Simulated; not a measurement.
# Bi2Se3: a trial structure relaxed

Where does Bi2Se3 go from the start given, structure listed in a database for this formula (R-3m, No. 166)?

Program: an electronic-structure code. Level of theory: DFT PBE, scalar-relativistic, plane waves, PAW. These are calculated values, not measurements.

**1. The system as given**

Symmetry: R-3m, No. 166, trigonal system. Conventional cell: a = 4.191 Å, b = 4.191 Å, c = 29.929 Å, α = 90.00°, β = 90.00°, γ = 120.00°. Bi (site symmetry 3m) has 6 Se at 2.89 to 3.11 Å as nearest neighbours. Se (site symmetry -3m) is surrounded by 6 Bi at 3.11 Å. Around Se (site symmetry 3m) lie 3 Bi at 2.89 Å.

Structure file:

```
CELL_PARAMETERS angstrom
2.09568 1.20994 9.97623
-2.09568 1.20994 9.97623
0.00000 -2.41989 9.97623
ATOMIC_POSITIONS crystal
Bi 0.39843 0.39843 0.39843
Bi 0.60157 0.60157 0.60157
Se 0.00000 0.00000 0.00000
Se 0.21571 0.21571 0.21571
Se 0.78429 0.78429 0.78429
```

**2. A first look at the start**

File input.yaml:

```yaml
crystal:
  lattice:
    - [2.0956832629, 1.209943296, 9.9762290674]
    - [-2.0956832629, 1.209943296, 9.9762290674]
    - [0.0, -2.419886592, 9.9762290674]
  atoms:
    - { symbol: Bi, position: [0.398435, 0.398435, 0.398435] }
    - { symbol: Bi, position: [0.601565, 0.601565, 0.601565] }
    - { symbol: Se, position: [0.0, 0.0, 0.0] }
    - { symbol: Se, position: [0.215715, 0.215715, 0.215715] }
    - { symbol: Se, position: [0.784285, 0.784285, 0.784285] }
basis:
  ecutwfc: 420
kpoints:
  mp_grid: { grid: [6, 6, 6] }
hamiltonian:
  xc: pbe
scf:
  occupations: { method: gaussian, width: 0.1 }
  lower_state_search: "off"
output:
  forces: true
  stress: true
  eigenvalues: true
```

Command:

```
$ dft run input.yaml --threads 1 --pin off --max-ram 2560MiB --backend cpu --events-out ev --progress --plain --runs-dir out
```

What it wrote (excerpt; [...] marks lines left out):

```text
[...]
SCF converged after 7 iterations
Free energy (F): -41202.284728 eV
[...]
E sigma→0 (E₀):  -41202.284726 eV
Entropy (-TS):   -0.000004 eV (-0.001 meV/atom)
Fermi energy:    8.094573 eV
[...]
--- Forces (eV/Å), atoms counted from 1 ---
  atom   1  Bi     0.00000000     0.00000000     0.00592997
  atom   2  Bi    -0.00000000     0.00000000    -0.00592997
  atom   3  Se    -0.00000000    -0.00000000    -0.00000000
  atom   4  Se     0.00000000     0.00000000     0.05618254
  atom   5  Se    -0.00000000     0.00000000    -0.05618254
[...]
--- Stress (GPa, compression-positive) ---
        0.009611       0.000000       0.000000
        0.000000       0.009611      -0.000000
        0.000000      -0.000000       0.036771
  P = ⅓ Tr σ = 0.0187 GPa (0.187 kbar)
--- Band table (eV; the first three rows and the last of 32) ---
[...]
```

It took 17 s on 1 thread of Intel Xeon Platinum 8259CL at 2.50GHz (Skylake/Cascade Lake), shared host; peak memory 0.56 GiB.

The probe gives pressure 0.0 GPa, largest force 0.06 eV/Å, gap on this mesh 0.44 eV. The gap decides the next run's mesh: 12×12×12 points and a smearing of 0.02 eV.

(Continued in part 2 of 3.)
